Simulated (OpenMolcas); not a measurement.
# Pr⁴⁺ among point charges: CASSCF and CASPT2 levels and susceptibility

How does a field of 6 point charges split the states of Pr⁴⁺, and what χT follows?

Method: state-averaged CASSCF and CASPT2, spin-orbit coupling by RASSI with atomic mean-field integrals. Code: OpenMolcas 26.06.

**1. The system**

- Species: Pr⁴⁺ (praseodymium, Z = 59, 55 electrons)
- Basis: ANO-RCC-VDZP [7s6p4d2f1g], 68 functions
- Scalar Hamiltonian: DKH2, point nucleus
- Inactive shells: 1s 2s 2p 3s 3p 3d 4s 4p 4d 5s 5p
- Active space: 1 electron in 7 orbitals (4f)
- Some configurations of this space: 4f
- Orbitals: optimised for the highest spin of each parity, averaged over all roots

The outer shells:

4f
```
4f [↑ ][  ][  ][  ][  ][  ][  ]
```

The ion sits among 6 point charges of -1 e arranged as a trigonal antiprism (D3d), 2.48 Å from the ion, with a polar angle of 49.8° against the regular 54.74°.

The work runs as a chain of OpenMolcas steps in one folder; each step below is one input file. Labels, J, g values, rates, χT and fits are worked out afterwards by a script from the matrices that RASSI stores. The input lists half of the charges; inversion (Group=XYZ) makes the rest.

**2. GATEWAY and SEWARD: basis and integrals**

a.inp

```
&GATEWAY
Coord
1

Pr 0.0 0.0 0.0
Basis=ANO-RCC-VDZP
Group=XYZ
NoMove
AngMom=0.0 0.0 0.0
AMFI
XField
3 Angstrom 0
0.000000 1.894477 1.600424 -1.000000
1.640665 -0.947238 1.600424 -1.000000
1.640665 0.947238 -1.600424 -1.000000
&SEWARD
```

On the command line:

```
$ OMP_NUM_THREADS=1 MOLCAS_MEM=2252 MOLCAS_PROJECT=a pymolcas a.inp > a.log
```

The program printed:

```text
Basis set label: PR.ANO-RCC...7S6P4D2F1G.

      Electronic valence basis set:
      ------------------
      Associated Effective Charge  59.000000 au
      Associated Actual Charge     59.000000 au
      Nuclear Model: Point charge

      Shell  nPrim  nBasis  Cartesian Spherical Contaminant
         s      25       7        X
         p      22       6        X
         d      15       4                 X
         f      11       2                 X
         g       4       1                 X
                  Relativistic Douglas-Kroll-Hess integrals:
                    - DKH order of Hamiltonian: 2
                    - DKH order of Properties : 0
                  Atomic mean-field integrals
```

**3. CASSCF: doublets of odd parity, 7 roots**

a.inp

```
&RASSCF
FileOrb=start.orb
Symmetry=2
Spin=2
nActEl=1 0 0
Inactive=15 12
Ras2=0 7
CIRoot=7 7 1
SDav=7
CIMx=300
Iter=120 100
PrWF=0.3
OrbListing=Nothing
MaxOrb=0
>>> COPY $Project.JobIph JOB001
```

On the command line:

```
$ OMP_NUM_THREADS=1 MOLCAS_MEM=2252 MOLCAS_PROJECT=a pymolcas a.inp > a.log
```

start.orb holds the contracted functions of the basis, ordered by shell, or the orbitals of the step before.

The program printed, shortened:

```text
[...]
      Number of active orbitals                  7
[...]
      Spin quantum number                      0.5
[...]
      Active orbitals                            0   7
[...]
      Number of CSFs                             7
      Number of root(s) required                 7
[...]
      Convergence after 10 iterations
[...]
      Natural orbitals and occupation numbers for root  1
      sym 2:   1.000000   0.000000  -0.000000   0.000000   0.000000   0.000000  -0.000000
      Natural orbitals and occupation numbers for root  2
      sym 2:  -0.000000  -0.000000  -0.000000  -0.000000   0.000000  -0.000000   1.000000
      Natural orbitals and occupation numbers for root  3
      sym 2:  -0.000000   0.000000  -0.000000  -0.000000   0.000000   1.000000   0.000000
::    RASSCF root number  1 Total energy:  -9232.22682275
::    RASSCF root number  2 Total energy:  -9232.22666232
::    RASSCF root number  3 Total energy:  -9232.22485430
::    RASSCF root number  4 Total energy:  -9232.22485430
::    RASSCF root number  5 Total energy:  -9232.22423925
::    RASSCF root number  6 Total energy:  -9232.22413343
::    RASSCF root number  7 Total energy:  -9232.22413342
```

**4. State interaction with spin-orbit coupling**

a.inp

```
&RASSI
NrOfJobIphs=1 7
1 2 3 4 5 6 7
IphNames
JOB001
EJob
SpinOrbit
DIPRint=1.0
SOCoupling=1000.0
Subsets=2
Property=9
'ANGMOM' 1 'ANGMOM' 2 'ANGMOM' 3 'MLTPL  1' 1 'MLTPL  1' 2 'MLTPL  1' 3
'AMFI' 1 'AMFI' 2 'AMFI' 3
SOProperty=3
'ANGMOM' 1 'ANGMOM' 2 'ANGMOM' 3
```

The program printed, shortened:

```text
SPIN-FREE ENERGIES:
  (Shifted by EMIN (a.u.) =      -9232.2268227490)
 SF State       Relative EMIN(au)   Rel lowest level(eV)    D:o, cm**(-1)      L_eff
     1             0.0000000000        0.0000000000              0.0000         3.0
     2             0.0001604314        0.0043655617             35.2106         3.0
     3             0.0019684472        0.0535641776            432.0242         3.0
     4             0.0019684472        0.0535641776            432.0242         3.0
     5             0.0025834995        0.0703006016            567.0126         3.0
     6             0.0026893228        0.0731802002            590.2381         3.0
     7             0.0026893248        0.0731802553            590.2386         3.0
     Dipole printing threshold changed to   1.00000000E+00
Eigenvalues of complex Hamiltonian:
   -----------------------------------
  (Shifted by EMIN (a.u.) =      -9232.2268227490)
 SO State       Relative EMIN(au)   Rel lowest level(eV)    D:o, cm**(-1)     J-value
     1            -0.0078097396        0.0000000000              0.0000         1.2
     2            -0.0078097396        0.0000000000              0.0000         1.2
     3            -0.0059167078        0.0515120196            415.4725         2.1
     4            -0.0059167078        0.0515120196            415.4725         2.1
     5            -0.0057233763        0.0567728364            457.9038         2.4
     6            -0.0057233763        0.0567728364            457.9038         2.4
     7             0.0062666899        0.3830391588           3089.4192         1.5
     8             0.0062666899        0.3830391588           3089.4192         1.5
     9             0.0079324706        0.4283673618           3455.0158         2.8
    10             0.0079324706        0.4283673618           3455.0158         2.8
    11             0.0085291132        0.4446028331           3585.9637         3.2
[...]
```

Time for these steps: 1.9 s (1 thread, shared host).

Spin-free states, with their symmetry labels:

```
state  degeneracy  E (cm-1)  free-ion L (%)
  2A2           1         0         F (100)
  2A1           1        35         F (100)
   2E           2       432         F (100)
  2A2           1       567         F (100)
   2E           2       590         F (100)
```

With spin-orbit coupling:

```tsv
E (cm-1)	Degeneracy	Label	2S+1	J	abs mJ (%)	g
0.0	2	E1/2	2	2.50	5/2 (96)	0.09 0.09 4.01
415.5	2	E3/2	2	2.50	3/2 (100)	0.00 0.00 2.56
457.9	2	E1/2	2	2.50	1/2 (96)	0.66 2.48 2.48
3089	2	E1/2	2	3.50	7/2 (97)	0.31 0.31 7.76
3455	2	E1/2	2	3.50	5/2 (79)	0.34 0.34 4.26
3586	2	E3/2	2	3.50	3/2 (100)	0.00 0.00 3.44
3641	2	E1/2	2	3.50	1/2 (77)	0.14 3.92 3.92
```

Principal g values are given for doublets only; a zero marks a field direction without first-order Zeeman splitting.

Powder χT (cm³ K/mol): 0.51 at 2 K, 0.51 at 5 K, 0.51 at 10 K, 0.52 at 20 K, 0.55 at 50 K, 0.60 at 100 K, 0.65 at 150 K, 0.69 at 200 K, 0.72 at 250 K, 0.74 at 300 K.

**5. CASPT2: IPEA 0.25, imaginary shift 0.1 (closed shells correlated: 5s 5p)**

a.inp

```
>>> COPY JOB001 $Project.JobIph
&CASPT2
Multistate=7 1 2 3 4 5 6 7
NoMult
Frozen=14 9
IPEA=0.25
Imaginary=0.1
MaxIter=60
WThr=0.0 0.3 0.05
PrWF=0.5
NoMix
```

The program printed:

```text
Orbital specifications:
      -----------------------

      Symmetry species                           1   2
                                                ag  au
      Frozen orbitals                           14   9
      Inactive orbitals                          1   3
      Active orbitals                            0   7
      Secondary orbitals                        21  13
      Deleted orbitals                           0   0
      Number of basis functions                 36  32
Type of calculation                        SS-CASPT2
      Fock operator                              state-specific
      IPEA shift                                 0.25
      Real shift                                 0.00
      Imaginary shift                            0.10
      The input orbitals will be transformed to quasi-canonical
Reference energy:       -9232.2268227490
      E2 (Non-variational):      -0.1645081725
      Shift correction:          -0.0001426133
      E2 (Variational):          -0.1646507859
      Total energy:           -9232.3914735349
      Residual norm:              0.0000002427
      Reference weight:           0.95512
      Contributions to the CASPT2 correlation energy
      Active & Virtual Only:          0.0000000000
      One Inactive Excited:          -0.0209012315
      Two Inactive Excited:          -0.1436069411
Reference energy:       -9232.2266623176
      E2 (Non-variational):      -0.1642738855
      Shift correction:          -0.0001416178
      E2 (Variational):          -0.1644155033
      Total energy:           -9232.3910778209
      Residual norm:              0.0000002351
      Reference weight:           0.95528
      Contributions to the CASPT2 correlation energy
      Active & Virtual Only:          0.0000000000
      One Inactive Excited:          -0.0206727114
      Two Inactive Excited:          -0.1436011741
::    CASPT2 Root  1     Total energy:  -9232.39147353
::    CASPT2 Root  2     Total energy:  -9232.39107782
::    CASPT2 Root  3     Total energy:  -9232.38981148
::    CASPT2 Root  4     Total energy:  -9232.38976851
::    CASPT2 Root  5     Total energy:  -9232.38873597
::    CASPT2 Root  6     Total energy:  -9232.38893639
::    CASPT2 Root  7     Total energy:  -9232.38899424
```

This run: 1.3 s of run time, 1 thread, shared host.

SS-CASPT2: lowest energy less the reference's lowest, -0.1647 hartree; reference weights 0.955.

States without spin-orbit coupling:

```csv
state,degeneracy,E (cm-1),free-ion L (%)
2A2,1,0,F (100)
2A1,1,87,F (100)
2E,2,369,F (100)
2E,2,550,F (100)
2A2,1,601,F (100)
```

With spin-orbit coupling:

| E (cm-1) | Degeneracy | Label | 2S+1 | J | abs mJ (%) | g |
| --- | --- | --- | --- | --- | --- | --- |
| 0 | 2 | E1/2 | 2 | 2.50 | 5/2 (95) | 0.11 0.11 3.96 |
| 350 | 2 | E3/2 | 2 | 2.50 | 3/2 (100) | 0.00 0.00 2.55 |
| 430 | 2 | E1/2 | 2 | 2.50 | 1/2 (95) | 0.57 2.46 2.46 |
| 3100 | 2 | E1/2 | 2 | 3.50 | 7/2 (95) | 0.59 0.59 7.62 |
| 3400 | 2 | E1/2 | 2 | 3.50 | 5/2 (84) | 0.14 0.14 4.49 |
| 3520 | 2 | E3/2 | 2 | 3.50 | 3/2 (100) | 0.00 0.00 3.44 |
| 3630 | 2 | E1/2 | 2 | 3.50 | 1/2 (82) | 0.25 4.13 4.13 |

Powder χT (cm³ K/mol): 0.49 at 2 K, 0.50 at 5 K, 0.50 at 10 K, 0.51 at 20 K, 0.55 at 50 K, 0.61 at 100 K, 0.66 at 150 K, 0.70 at 200 K, 0.73 at 250 K, 0.75 at 300 K.

**6. The methods side by side**

A. CASSCF
B. SS-CASPT2, IPEA 0.25, imaginary shift 0.1 (closed shells correlated: 5s 5p)

```
method  ground state  first state of that spin (cm-1)  first gap with spin-orbit (cm-1)  χT at 300 K
     A           2A2                        2A1 35.21                             415.5         0.74
     B           2A2                        2A1 86.85                             349.0         0.75
```

**7. Results**

| quantity | value |
| --- | --- |
| method | SS-CASPT2, IPEA 0.25, imaginary shift 0.1 (closed shells correlated: 5s 5p) |
| spin-free ground state | 2A2, 1-fold in its orbital part |
| first state of the same spin within the active space | 2A1 at 86.8 cm⁻¹ |
| lowest level | 2-fold E1/2, g = 0.11, 0.11, 3.96 |
| next level | 349.0 cm⁻¹ |
| χT at 300 K | 0.75 cm³ K/mol |
| effective moment at 300 K | 2.45 μB |

Cost by method:

```
                                              method  time of its own steps  time with the reference
                                           A. CASSCF                  1.9 s                    1.9 s
B. SS-CASPT2, IPEA 0.25, imaginary shift 0.1, +5s 5p                  1.3 s                    3.2 s
```

Times are of one thread on a shared host.

What this shows: The spin-free ground state (2A2) comes to 100 % from free-ion F terms and keeps the highest spin of the shell. CASPT2 does not keep the components of a term degenerate, and the means are used. Point charges carry no covalency, so the field is a model and not that of real ligands.

Of two timed runs behind this, the shorter took 1.3 s of wall time and the longer 1.9 s, on one thread (processor not recorded).
